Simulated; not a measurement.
# Cl₃GeHS: one molecule under many settings, part 2 of 2

Gaussian basis; the settings change from run to run. Earlier steps stand in the parts before.

### 7 RPBE/def2-SVPD

This run has density fitting with cc-pVTZ-jkfit, finite nuclei, the search for lower states set to light.

in.yaml reads:

```yaml
crystal:
  periodic: [false, false, false]
  atoms:
    - {symbol: S, position_ang: [-1.043238, 0.605771, 1.367396]}
    - {symbol: Ge, position_ang: [0.338880, -0.255084, -0.094452]}
    - {symbol: Cl, position_ang: [1.722606, -1.452344, 0.981909]}
    - {symbol: Cl, position_ang: [-0.655234, -1.466785, -1.536038]}
    - {symbol: Cl, position_ang: [1.403020, 1.236867, -1.179041]}
    - {symbol: H, position_ang: [-1.724033, 1.267577, 0.414026]}
basis:
  gaussian: {orbitals: def2-SVPD, fitting: {mean_field: cc-pVTZ-jkfit}, nuclear_model: gaussian}
hamiltonian: {xc: {name: RPBE}}
scf: {lower_state_search: light}
output: {forces: true}
```

Command:

```sh
$ dft run in.yaml --threads 4 --pin off --events-out ev --progress --plain --max-ram 10444MiB
```

The program printed, shortened:

```text
Functional definition: RPBE
  name "RPBE"
  cite "Hammer, Hansen & Nørskov, Phys. Rev. B 59, 7413 (1999) doi:10.1103/PhysRevB.59.7413"
  cite "Perdew, Burke & Ernzerhof, Phys. Rev. Lett. 77, 3865 (1996) doi:10.1103/PhysRevLett.77.3865"
[...]
721 factors; integrals over basis functions are off by at most 2.5e-1 eV
[...]
mean field -104912.66880173 eV, -3855.4694661025 hartree, gradient 4.0e-5 eV, S^2 0.000000; 0 other end points of the search recorded, 0 dependent functions left out
[...]
reference -104912.66885458 eV, -3855.4694680449 hartree; 50, 50 occupied and 104, 104 virtual orbitals, 721 factors
Total energy: -104912.66885458 eV, -3855.4694680449 hartree
Atom 0 at    -1.043238     0.605771     1.367396 Å, force    -0.175114     0.019937     0.822315 eV/Å
Atom 1 at     0.338880    -0.255084    -0.094452 Å, force    -0.190082     0.122377     0.169243 eV/Å
Atom 2 at     1.722606    -1.452344     0.981909 Å, force     0.614858    -0.534172     0.492950 eV/Å
Atom 3 at    -0.655234    -1.466785    -1.536038 Å, force    -0.447773    -0.548197    -0.650430 eV/Å
Atom 4 at     1.403020     1.236867    -1.179041 Å, force     0.482086     0.672682    -0.488876 eV/Å
Atom 5 at    -1.724033     1.267577     0.414026 Å, force    -0.283975     0.267373    -0.345202 eV/Å
Dipole moment:    -0.228797     0.169207     0.055591 e Å
```

It took 1.6 s on 4 threads of Arm Neoverse V1, shared host.

Largest force 0.961 eV/Å, dipole 1.39 D.

### 8 B2PLYP/def2-TZVPD

Set apart from the defaults: charge -1, multiplicity 2.

Edit in.yaml of step 7 so:

```diff
@@ -10,5 +10,6 @@
 basis:
-  gaussian: {orbitals: def2-SVPD, fitting: {mean_field: cc-pVTZ-jkfit}, nuclear_model: gaussian}
-hamiltonian: {xc: {name: RPBE}}
-scf: {lower_state_search: light}
+  gaussian: {orbitals: def2-TZVPD}
+total_charge: -1
+magnetization: {spin_polarized: true, initial_magnetization: 1}
+hamiltonian: {xc: {name: B2PLYP}}
 output: {forces: true}
```

Same command.

The program printed, shortened:

```text
Functional definition: B2PLYP
  name "B2PLYP"
  cite "Grimme, J. Chem. Phys. 124, 034108 (2006) doi:10.1063/1.2148954"
  cite "Becke, Phys. Rev. A 38, 3098 (1988) doi:10.1103/PhysRevA.38.3098"
  cite "Lee, Yang & Parr, Phys. Rev. B 37, 785 (1988) doi:10.1103/PhysRevB.37.785"
[...]
1518 factors; integrals over basis functions are off by at most 5.5e-4 eV
[...]
mean field -104911.15418630 eV, -3855.4138050120 hartree, gradient 4.3e-6 eV, S^2 0.754681; 2 other end points of the search recorded, 0 dependent functions left out
29 core orbitals not correlated: weight in the atoms' cores, before any rotation towards them, 1.000 or more for the frozen orbitals, at most 0.000 for the correlated occupied ones
reference -104911.15433102 eV, -3855.4138103303 hartree; 22, 21 occupied and 196, 197 virtual orbitals, 1518 factors
second order -33.88697985 eV of doubles, -0.00000000 eV of singles
[...]
Total energy: -104920.30381557 eV, -3855.7500476861 hartree
Atom 0 at    -1.043238     0.605771     1.367396 Å, force    -1.670427     1.044174     1.758600 eV/Å
Atom 1 at     0.338880    -0.255084    -0.094452 Å, force    -0.229153     0.165265     0.076441 eV/Å
Atom 2 at     1.722606    -1.452344     0.981909 Å, force     1.664344    -1.457763     1.418612 eV/Å
Atom 3 at    -0.655234    -1.466785    -1.536038 Å, force    -1.325242    -1.647432    -1.906169 eV/Å
Atom 4 at     1.403020     1.236867    -1.179041 Å, force     1.447142     1.995535    -1.425950 eV/Å
Atom 5 at    -1.724033     1.267577     0.414026 Å, force     0.113335    -0.099780     0.078465 eV/Å
Dipole moment:     0.028204    -0.010095    -0.081414 e Å
```

It took 48 s on 4 threads of Arm Neoverse V1, shared host; peak memory 1.3 GiB.

Largest force 2.848 eV/Å, ⟨S²⟩ 0.755.

### 9 BHLYP/def2-mTZVPP

Options: the search for lower states set to off.

Edit in.yaml of step 8 so:

```diff
@@ -10,6 +10,5 @@
 basis:
-  gaussian: {orbitals: def2-TZVPD}
-total_charge: -1
-magnetization: {spin_polarized: true, initial_magnetization: 1}
-hamiltonian: {xc: {name: B2PLYP}}
+  gaussian: {orbitals: def2-mTZVPP}
+hamiltonian: {xc: {name: BHLYP}}
+scf: {lower_state_search: off}
 output: {forces: true}
```

Launched as before.

The program printed, shortened:

```text
Functional definition: BHLYP
  name "BHLYP"
  cite "Becke, J. Chem. Phys. 98, 1372 (1993) doi:10.1063/1.464304"
  cite "Becke, Phys. Rev. A 38, 3098 (1988) doi:10.1103/PhysRevA.38.3098"
  cite "Lee, Yang & Parr, Phys. Rev. B 37, 785 (1988) doi:10.1103/PhysRevB.37.785"
[...]
1351 factors; integrals over basis functions are off by at most 6.4e-4 eV
[...]
mean field -104942.66772740 eV, -3856.5719062871 hartree, gradient 2.9e-6 eV, S^2 0.000000; 0 other end points of the search recorded, 0 dependent functions left out
[...]
reference -104942.66791942 eV, -3856.5719133435 hartree; 50, 50 occupied and 99, 99 virtual orbitals, 1351 factors
Total energy: -104942.66791942 eV, -3856.5719133435 hartree
Atom 0 at    -1.043238     0.605771     1.367396 Å, force    -0.147624     0.134522    -0.134668 eV/Å
Atom 1 at     0.338880    -0.255084    -0.094452 Å, force    -0.006701    -0.003670     0.057458 eV/Å
Atom 2 at     1.722606    -1.452344     0.981909 Å, force     0.120324    -0.102256     0.079654 eV/Å
Atom 3 at    -0.655234    -1.466785    -1.536038 Å, force    -0.070923    -0.089391    -0.105234 eV/Å
Atom 4 at     1.403020     1.236867    -1.179041 Å, force     0.079402     0.107477    -0.078703 eV/Å
Atom 5 at    -1.724033     1.267577     0.414026 Å, force     0.025521    -0.046683     0.181492 eV/Å
Dipole moment:    -0.252410     0.187282     0.056588 e Å
Checks for a lower state left out: stability, starts, cluster_reference, orbital_swaps, neighbouring_geometries, increment
```

It took 2.2 s on 4 threads of Arm Neoverse V1, shared host; peak memory 0.33 GiB.

Largest force 0.241 eV/Å, dipole 1.53 D.

### 10 BLYP/6-31G

Options: charge +1, multiplicity 2, restricted open-shell orbitals, a grid of angular degree 23, a point charge of 0.50 e beside it, D3(BJ) dispersion, high accuracy.

Edit in.yaml of step 9 so:

```diff
@@ -10,5 +10,7 @@
 basis:
-  gaussian: {orbitals: def2-mTZVPP}
-hamiltonian: {xc: {name: BHLYP}}
-scf: {lower_state_search: off}
+  gaussian: {orbitals: 6-31G, final_grid: {core_spheres: 8, valence_spheres: 7, degree: 23}, point_charges: [{charge: 0.50, position_ang: [5.849, -0.474, 0.598]}]}
+total_charge: 1
+magnetization: {spin_polarized: false, initial_magnetization: 1}
+hamiltonian: {xc: {name: BLYP}, dispersion: d3bj}
+accuracy: high
 output: {forces: true}
```

Launched as before.

The program printed, shortened:

```text
Functional definition: BLYP
  name "BLYP"
  cite "Becke, Phys. Rev. A 38, 3098 (1988) doi:10.1103/PhysRevA.38.3098"
  cite "Lee, Yang & Parr, Phys. Rev. B 37, 785 (1988) doi:10.1103/PhysRevB.37.785"
[...]
1712 factors; integrals over basis functions are off by at most 4.7e-9 eV
[...]
mean field -104917.30521927 eV, -3855.6398513045 hartree, gradient 3.1e-8 eV, S^2 0.750000; 12 other end points of the search recorded, 0 dependent functions left out
[...]
reference -104917.30527451 eV, -3855.6398533344 hartree; 50, 49 occupied and 33, 34 virtual orbitals, 1712 factors
Total energy: -104917.90642432 eV, -3855.6619451827 hartree
Atom 0 at    -1.043238     0.605771     1.367396 Å, force    -1.005125     0.407414     2.288730 eV/Å
Atom 1 at     0.338880    -0.255084    -0.094452 Å, force     0.840927    -0.685529    -0.413161 eV/Å
Atom 2 at     1.722606    -1.452344     0.981909 Å, force     1.268999    -1.107348     1.138670 eV/Å
Atom 3 at    -0.655234    -1.466785    -1.536038 Å, force    -1.238849    -1.169973    -1.336704 eV/Å
Atom 4 at     1.403020     1.236867    -1.179041 Å, force     0.944216     1.701365    -0.970987 eV/Å
Atom 5 at    -1.724033     1.267577     0.414026 Å, force    -0.974761     0.868775    -0.721242 eV/Å
Dipole moment:    -0.903756     0.529204     0.262174 e Å
```

It took 9 s on 4 threads of Arm Neoverse V1, shared host.

Largest force 2.533 eV/Å.

### 11 The runs in one table

```
               level  charge  multiplicity               geometry  functions  energy (eV)   time
  CCSD(T)/def2-mTZVP       1             2                 shaken        127  -104833.464  8 min
   B3LYP/aug-pcseg-2       0             1                relaxed        282  -104948.888   20 s
PBE0-DH/x2c-TZVPPall       0             1                 shaken        230  -105653.860   20 s
        B3LYP/STO-3G       0             3                relaxed         55  -103755.951   11 s
         B97/cc-pVDZ       0             1                 scaled        104  -104932.011  4.4 s
      RPBE/def2-SVPD       0             1                relaxed        154  -104912.669  1.6 s
   B2PLYP/def2-TZVPD      -1             2                relaxed        247  -104920.304   48 s
   BHLYP/def2-mTZVPP       0             1                relaxed        149  -104942.668  2.2 s
          BLYP/6-31G       1             2  relaxed, point charge         83  -104917.906    9 s
```

### 12 Summary of results

The summary covers parts 1 to 2.

```
                                         quantity                      value
                                             runs                          9
                                         quickest      RPBE/def2-SVPD, 1.6 s
                                          slowest  CCSD(T)/def2-mTZVP, 8 min
spread of total energies, same state and geometry                    36.2 eV
                  dipole, same state and geometry             1.39 to 1.53 D
```

In words: CCSD(T)/def2-mTZVP took 309 times as long as RPBE/def2-SVPD. The jobs differ in tasks and options as well as level. At the PBE0-D4/def2-TZVP geometry and in the same state, runs without warnings or point charges leave forces up to 0.96 eV/Å (RPBE/def2-SVPD), against 3.0 eV/Å where the atoms were moved.
